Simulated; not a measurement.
# KCNO: single points about a listed cell, part 3 of 3

How do energy, forces, pressure and gap of KCNO change under random distortions, further strains and shifts, distortions that keep the symmetry? Each case is one self-consistent run.

DFT PBE, scalar-relativistic, plane waves, PAW. Earlier steps stand in the parts before.

### Step 6. A distortion that keeps the symmetry

Against the listed cell: strain xx, yy, zz, yz, xz, xy = +0.0, -4.0, -2.0, +0.0, +0.0, +0.0 %; atoms moved by 0.25 Å root mean square, at most 0.49 Å.

Input file input.yaml:

```yaml
crystal:
  lattice:
    - [0.0, 4.1265113508, 4.3032018463]
    - [3.5734845289, 0.0, 4.3032018463]
    - [3.5734845289, 4.1265113508, 0.0]
  atoms:
    - { symbol: K, position: [0.25, 0.25, 0.25] }
    - { symbol: K, position: [0.75, 0.75, 0.75] }
    - { symbol: C, position: [0.0, 0.0, 0.0] }
    - { symbol: C, position: [0.5, 0.5, 0.5] }
    - { symbol: "N", position: [0.3013785752, 0.3013785752, 0.6986214248] }
    - { symbol: "N", position: [0.6986214248, 0.6986214248, 0.3013785752] }
    - { symbol: O, position: [0.8717579664, 0.1282420336, 0.8717579664] }
    - { symbol: O, position: [0.1282420336, 0.8717579664, 0.1282420336] }
basis:
  ecutwfc: 420
kpoints:
  mp_grid: { grid: [6, 6, 6] }
hamiltonian:
  xc: pbe
scf:
  occupations: { method: gaussian, width: 0.02 }
output:
  forces: true
  stress: true
  eigenvalues: true
  populations: true
  write_density: true
  write_potential: true
  elf: true
  volumetric_format: npy
```

Launch:

```
$ dft run input.yaml --threads 1 --pin off --max-ram 2560MiB --backend cpu --events-out ev --progress --plain --runs-dir out
```

The log of the run, cut to the lines that bear on the results:

```text
Warning: RAYON_NUM_THREADS=1 ignored (pool sized by the plan → 1); use --threads N
[...]
Pseudopotentials: kind: paw
Pseudopotential: K, paw, valence charge 9, recommended cutoff 420 eV (normal), K.paw
Pseudopotential: C, paw, valence charge 4, recommended cutoff 420 eV (normal), C.paw
Pseudopotential: N, paw, valence charge 5, recommended cutoff 420 eV (normal), N.paw
Pseudopotential: O, paw, valence charge 6, recommended cutoff 420 eV (normal), O.paw
[...]
        3.725117       0.000000       0.000000
        0.000000      49.927866       0.000000
        0.000000       0.000000     -32.479098
  P = ⅓ Tr σ = 7.0580 GPa (70.580 kbar)
--- Band table (eV; the first three rows and the last of 46) ---
[...]
--- Löwdin populations: 8 sites ---
  site symbol       q [e]
     0      K      8.1969
     1      K      8.1969
     2      C      3.2075
     3      C      4.0753
     4      N      5.7200
     5      N      5.7200
     6      O      6.2489
     7      O      6.2489
  spilling = 0.008036 (of n_electrons = 48.000000)
```

Run time: 18 s. Hardware: 1 thread of Arm Neoverse V1, shared host; peak memory 0.43 GiB.

By site:

```
atom  Löwdin electrons
  K1              8.20
  K2              8.20
  C3              3.21
  C4              4.08
  N5              5.72
  N6              5.72
  O7              6.25
  O8              6.25
```

The Löwdin counts miss 0.39 of the 48 electrons, which the atomic orbitals do not span, so they are no charges.

The maps below are laid out on this run's own conventional cell (a, b, c = 7.147, 8.253, 8.606 Å).

Density in a lattice plane of the grid's cell (edges 8.25 and 8.61 Å, at 0.000 of the third edge), which holds C and N and O.

Ten even steps from ' ' (0.02 e/Å³) to '@' (7.74 e/Å³):
```
..::--++--            ......            --++--::
                      ......                    
                      ::::::                    
                    ..======..                  
::::                  ::::::                  ::
====..                                      ..==
::::                                          ::
....                                          ..
....            --++--::..::--++--            ..
....          ..##@@##==::==##@@##..          ..
....            --++--::..::--++--            ..
....                                          ..
::::                                          ::
====..                                      ..==
::::                  ::::::                  ::
                    ..======..                  
                      ::::::                    
                      ......                    
..::--++--            ......            --++--::
::==##@@##..          ......          ..##@@##==
```
Columns run along the first of these edges and rows up along the second, over one cell in 24 and 20 even steps from the bottom left corner. Atoms in the plane (fractional): C at (0.00, 0.00), C at (0.50, 0.50), C at (0.00, 0.50), C at (0.50, 0.00), N at (0.00, 0.30), N at (0.50, 0.80), N at (0.00, 0.70), N at (0.50, 0.20), O at (0.37, 0.50), O at (0.87, 0.00), O at (0.13, 0.00), O at (0.63, 0.50).

ELF in the same plane.

Ten even steps from '0' (0.00) to '9' (0.88):
```
388899401688788610499888
345785101467876410158754
000010003687478630001000
765200003897079830000256
799720002799799710001799
079830000256765200003897
478630001000000010003687
876410158754345785101467
788610499888388899401688
048710698267076289601784
788610499888388899401688
876410158754345785101467
478630001000000010003687
079830000256765200003897
799710001799799720002799
765200003897079830000256
000010003687478630001000
345785101467876410158754
388899401688788610499888
076289601784048710698267
```
Columns run along the first of these edges and rows up along the second, over one cell in 24 and 20 even steps from the bottom left corner. Atoms in the plane (fractional): C at (0.00, 0.00), C at (0.50, 0.50), C at (0.00, 0.50), C at (0.50, 0.00), N at (0.00, 0.30), N at (0.50, 0.80), N at (0.00, 0.70), N at (0.50, 0.20), O at (0.37, 0.50), O at (0.87, 0.00), O at (0.13, 0.00), O at (0.63, 0.50).

Both are smooth fields of the valence electrons: close to the nuclei they are not physical.

Outside the cores ELF peaks at 0.89 beside N, off the lines to its neighbours, 0.7 Å from N; 0.89 beside O, off the lines to its neighbours, 0.6 Å from O; 0.82 in the shell around O, 0.6 Å from O.

### Step 7. Summary of results

The summary covers parts 1 to 3.

```
step                                  case  energy (meV/atom)  pressure (GPa)  largest force (eV/Å)  gap on the mesh (eV)
                               listed cell                  0            -0.9                  0.62                  2.00
   3  a distortion that keeps the symmetry             +928.7            20.5                 35.75                  0.36
   4          relaxed from the step before               -1.2             0.0                  0.00                  2.06
   5    a random distortion, cell strained             +247.9             9.4                 15.27                  0.00
   6  a distortion that keeps the symmetry            +1063.4             7.1                 16.62                  1.73
```

Energies are counted from the listed cell, with the smearing taken to zero. A gap of 0.00 means none on the mesh at this level.

At the listed geometry the pressure is -0.9 GPa and the largest force 0.62 eV/Å: not this functional's equilibrium. The lowest comparable point ties with the listed cell within 3 meV/atom. The costliest is step 6, at 1063 meV/atom. Among the distorted cells of the listed formula and level the largest force, 35.75 eV/Å, comes in step 3, shared by 2 atoms. Among the distorted cells of the listed formula and level the gap runs from none (metal) to 1.73 eV. Relaxing from the distorted cell (step 4) gains 930 meV/atom and ends in space group Fmmm. Spin polarisation is off in the runs that give these values; a magnetic solution could lie lower. Where forces pass 15 eV/Å atoms stand far too close, the PAW spheres overlap strongly and those numbers are rough.

The gaps are Kohn-Sham values of a semilocal functional, not quasiparticle or optical gaps. Such gaps usually fall short of the measured ones.
